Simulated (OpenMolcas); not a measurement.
**Lu²⁺ among point charges: CASSCF and CASPT2 levels and susceptibility**

How does a field of 6 point charges split the states of Lu²⁺, and what χT follows?

Method: state-averaged CASSCF and CASPT2, spin-orbit coupling by RASSI with atomic mean-field integrals. Code: OpenMolcas 26.06.

## (1) What is computed

```
Species                           : Lu²⁺ (lutetium, Z = 71, 69 electrons)
Basis                             : ANO-RCC-VDZP [7s6p4d2f1g], 68 functions
Scalar Hamiltonian                : DKH2, point nucleus
Inactive shells                   : 1s 2s 2p 3s 3p 3d 4s 4p 4d 4f 5s 5p
Active space                      : 1 electron in 5 orbitals (5d)
Some configurations of this space : 5d
Orbitals                          : optimised for each spin and parity, averaged over all roots
```

Outer shells as boxes (Hund's rule):

5d
```
5d [↑ ][  ][  ][  ][  ]
```

The ion sits among 6 point charges of -1.7 e arranged as an octahedron (Oh), 2.24 Å from the ion.

The work runs as a chain of OpenMolcas steps in one folder; each step below is one input file. Labels, J, g values, rates, χT and fits are worked out afterwards by a script from the matrices that RASSI stores. The input lists half of the charges; inversion (Group=XYZ) makes the rest.

## (2) GATEWAY and SEWARD: basis and integrals

Input file a.inp:

```
&GATEWAY
Coord
1

Lu 0.0 0.0 0.0
Basis=ANO-RCC-VDZP
Group=XYZ
NoMove
AngMom=0.0 0.0 0.0
AMFI
XField
3 Angstrom 0
2.240000 0.000000 0.000000 -1.700000
0.000000 2.240000 0.000000 -1.700000
0.000000 0.000000 2.240000 -1.700000
&SEWARD
```

Command:

```bash
$ OMP_NUM_THREADS=1 MOLCAS_MEM=1689 MOLCAS_PROJECT=a pymolcas a.inp > a.log
```

Standard output:

```text
Basis set label: LU.ANO-RCC...7S6P4D2F1G.

      Electronic valence basis set:
      ------------------
      Associated Effective Charge  71.000000 au
      Associated Actual Charge     71.000000 au
      Nuclear Model: Point charge

      Shell  nPrim  nBasis  Cartesian Spherical Contaminant
         s      25       7        X
         p      22       6        X
         d      15       4                 X
         f      11       2                 X
         g       4       1                 X
                  Relativistic Douglas-Kroll-Hess integrals:
                    - DKH order of Hamiltonian: 2
                    - DKH order of Properties : 0
                  Atomic mean-field integrals
```

## (3) Reference wave functions, doublets of even parity, 5 roots

Input file a.inp:

```
&RASSCF
FileOrb=start.orb
Symmetry=1
Spin=2
nActEl=1 0 0
Inactive=15 19
Ras2=5 0
CIRoot=5 5 1
SDav=5
CIMx=300
Iter=120 100
PrWF=0.3
OrbListing=Nothing
MaxOrb=0
>>> COPY $Project.JobIph JOB001
```

Command:

```bash
$ OMP_NUM_THREADS=1 MOLCAS_MEM=1689 MOLCAS_PROJECT=a pymolcas a.inp > a.log
```

start.orb holds the contracted functions of the basis, ordered by shell, or the orbitals of the step before.

Standard output (excerpt; [...] marks lines left out):

```text
[...]
      Number of active orbitals                  5
[...]
      Spin quantum number                      0.5
[...]
      Active orbitals                            5   0
[...]
      Number of CSFs                             5
      Number of root(s) required                 5
[...]
      Convergence after 12 iterations
[...]
      Natural orbitals and occupation numbers for root  1
      sym 1:   1.000000   0.000000  -0.000000   0.000000   0.000000
      Natural orbitals and occupation numbers for root  2
      sym 1:   0.000000   1.000000   0.000000   0.000000   0.000000
      Natural orbitals and occupation numbers for root  3
      sym 1:   0.000000   0.000000   0.000000   1.000000   0.000000
::    RASSCF root number  1 Total energy: -14553.85035305
::    RASSCF root number  2 Total energy: -14553.85035305
::    RASSCF root number  3 Total energy: -14553.85035305
::    RASSCF root number  4 Total energy: -14553.69409925
::    RASSCF root number  5 Total energy: -14553.69409925
```

## (4) State interaction with spin-orbit coupling

Input file a.inp:

```
&RASSI
NrOfJobIphs=1 5
1 2 3 4 5
IphNames
JOB001
EJob
SpinOrbit
DIPRint=1.0
SOCoupling=1000.0
Subsets=2
Property=9
'ANGMOM' 1 'ANGMOM' 2 'ANGMOM' 3 'MLTPL  1' 1 'MLTPL  1' 2 'MLTPL  1' 3
'AMFI' 1 'AMFI' 2 'AMFI' 3
SOProperty=3
'ANGMOM' 1 'ANGMOM' 2 'ANGMOM' 3
```

Standard output (excerpt; [...] marks lines left out):

```text
SPIN-FREE ENERGIES:
  (Shifted by EMIN (a.u.) =     -14553.8503530476)
 SF State       Relative EMIN(au)   Rel lowest level(eV)    D:o, cm**(-1)      L_eff
     1             0.0000000000        0.0000000000              0.0000         2.0
     2             0.0000000000        0.0000000000              0.0000         2.0
     3             0.0000000000        0.0000000000              0.0000         2.0
     4             0.1562538017        4.2518825517          34293.7455         2.0
     5             0.1562538017        4.2518825517          34293.7455         2.0
     Dipole printing threshold changed to   1.00000000E+00
Eigenvalues of complex Hamiltonian:
   -----------------------------------
  (Shifted by EMIN (a.u.) =     -14553.8503530476)
 SO State       Relative EMIN(au)   Rel lowest level(eV)    D:o, cm**(-1)     J-value
     1            -0.0015466142        0.0000000000              0.0000         1.4
     2            -0.0015466142        0.0000000000              0.0000         1.5
     3            -0.0015466142        0.0000000000              0.0000         1.5
     4            -0.0015466142        0.0000000000              0.0000         1.5
     5             0.0028083160        0.1185036874            955.7967         2.0
     6             0.0028083160        0.1185036874            955.7967         2.0
     7             0.1563962580        4.2978445007          34664.4537         1.2
     8             0.1563962580        4.2978445007          34664.4537         1.2
     9             0.1563962580        4.2978445007          34664.4537         2.1
    10             0.1563962580        4.2978445007          34664.4537         2.1
Weights of the five most important spin-orbit-free states for each spin-orbit state.
[...]
```

These steps: 1.8 s of run time, 1 thread of Arm Neoverse V2, shared host.

States without spin-orbit coupling:

| state | degeneracy | E (cm-1) | free-ion L (%) |
| --- | --- | --- | --- |
| 2T2 | 3 | 0 | D (100) |
| 2E | 2 | 34294 | D (100) |

With spin-orbit coupling:

```json
{"E (cm-1)": "0.0", "Degeneracy": "4", "Label": "Γ8", "2S+1": "2", "g": ""}
{"E (cm-1)": "955.8", "Degeneracy": "2", "Label": "Γ7", "2S+1": "2", "g": "2.00 2.00 2.00"}
{"E (cm-1)": "34664", "Degeneracy": "4", "Label": "Γ8", "2S+1": "2", "g": ""}
```

Principal g values are given for doublets only; a zero marks a field direction without first-order Zeeman splitting.

Powder χT (cm³ K/mol): 0.00 at 2 K, 0.00 at 5 K, 0.01 at 10 K, 0.01 at 20 K, 0.03 at 50 K, 0.06 at 100 K, 0.08 at 150 K, 0.11 at 200 K, 0.14 at 250 K, 0.16 at 300 K.

A ligand-field fit to the states below 45000 cm-1 gives 10Dq = 34294 cm-1, the gap between the two states.

## (5) CASPT2: IPEA 0.25, imaginary shift 0.1 (closed shells correlated: 4f 5s 5p)

Input file a.inp:

```
>>> COPY JOB001 $Project.JobIph
&CASPT2
Multistate=5 1 2 3 4 5
NoMult
Frozen=14 9
IPEA=0.25
Imaginary=0.1
MaxIter=60
WThr=0.0 0.3 0.05
PrWF=0.5
NoMix
```

Standard output:

```text
Orbital specifications:
      -----------------------

      Symmetry species                           1   2
                                                ag  au
      Frozen orbitals                           14   9
      Inactive orbitals                          1  10
      Active orbitals                            5   0
      Secondary orbitals                        16  13
      Deleted orbitals                           0   0
      Number of basis functions                 36  32
Type of calculation                        SS-CASPT2
      Fock operator                              state-specific
      IPEA shift                                 0.25
      Real shift                                 0.00
      Imaginary shift                            0.10
      The input orbitals will be transformed to quasi-canonical
Reference energy:      -14553.8503530476
      E2 (Non-variational):      -0.9974636878
      Shift correction:          -0.0001879147
      E2 (Variational):          -0.9976516026
      Total energy:          -14554.8480046501
      Residual norm:              0.0000001635
      Reference weight:           0.89692
      Contributions to the CASPT2 correlation energy
      Active & Virtual Only:         -0.0000000013
      One Inactive Excited:          -0.0209324842
      Two Inactive Excited:          -0.9765312023
Reference energy:      -14553.8503530475
      E2 (Non-variational):      -0.9973534521
      Shift correction:          -0.0001873521
      E2 (Variational):          -0.9975408042
      Total energy:          -14554.8478938517
      Residual norm:              0.0000001637
      Reference weight:           0.89699
      Contributions to the CASPT2 correlation energy
      Active & Virtual Only:         -0.0000000013
      One Inactive Excited:          -0.0208200408
      Two Inactive Excited:          -0.9765334100
::    CASPT2 Root  1     Total energy: -14554.84800465
::    CASPT2 Root  2     Total energy: -14554.84789385
::    CASPT2 Root  3     Total energy: -14554.84789114
::    CASPT2 Root  4     Total energy: -14554.69518011
::    CASPT2 Root  5     Total energy: -14554.69517128
```

Time for this run: 0.77 s (1 thread of Arm Neoverse V2, shared host).

SS-CASPT2: lowest energy less the reference's lowest, -0.9976 hartree; reference weights 0.896 to 0.897.

Spin-free states, with their symmetry labels:

```
state  degeneracy  E (cm-1)  free-ion L (%)
  2T2           3         0         D (100)
   2E           2     33526         D (100)
```

With spin-orbit coupling:

```tsv
E (cm-1)	Degeneracy	Label	2S+1	g
0	4	Γ8	2	
960	2	Γ7	2	2.00 2.00 2.00
33900	4	Γ8	2
```

Powder χT (cm³ K/mol): 0.00 at 2 K, 0.00 at 5 K, 0.01 at 10 K, 0.01 at 20 K, 0.03 at 50 K, 0.06 at 100 K, 0.08 at 150 K, 0.11 at 200 K, 0.14 at 250 K, 0.16 at 300 K.

A ligand-field fit to the states below 45000 cm-1 gives 10Dq = 33526 cm-1, the gap between the two states.

## (6) The methods side by side

A. CASSCF
B. SS-CASPT2, IPEA 0.25, imaginary shift 0.1 (closed shells correlated: 4f 5s 5p)

```
method  ground state  first state of that spin (cm-1)  first gap with spin-orbit (cm-1)  χT at 300 K
     A           2T2                         2E 34290                             955.8         0.16
     B           2T2                         2E 33530                             956.5         0.16
```

## (7) Results

| quantity | value |
| --- | --- |
| method | SS-CASPT2, IPEA 0.25, imaginary shift 0.1 (closed shells correlated: 4f 5s 5p) |
| spin-free ground state | 2T2, 3-fold in its orbital part |
| first state of the same spin within the active space | 2E at 33500 cm⁻¹ |
| lowest level | 4-fold Γ8 |
| next level | 956.5 cm⁻¹ |
| χT at 300 K | 0.16 cm³ K/mol |
| effective moment at 300 K | 1.14 μB |

Cost by method:

| method | time of its own steps | time with the reference |
| --- | --- | --- |
| A. CASSCF | 1.8 s | 1.8 s |
| B. SS-CASPT2, IPEA 0.25, imaginary shift 0.1, +4f 5s 5p | 0.77 s | 2.5 s |

Times are of one thread on a shared host.

What this shows: The spin-free ground state (2T2) comes to 100 % from free-ion D terms and keeps the highest spin of the shell. χT at 300 K is 0.16, against 0.38 cm³ K/mol for the spin alone, so orbital moment lowers it. A ligand-field fit to the states below 45000 cm-1 gives 10Dq = 33526 cm-1, the gap between the two states. CASPT2 does not keep the components of a term degenerate, and the means are used. The free ion's ground configuration, as NIST lists it, lies outside this active space, so the lowest level here need not be the ground level. The field of point charges can differ much from that of real complexes. Point charges carry no covalency, so the field is a model and not that of real ligands.
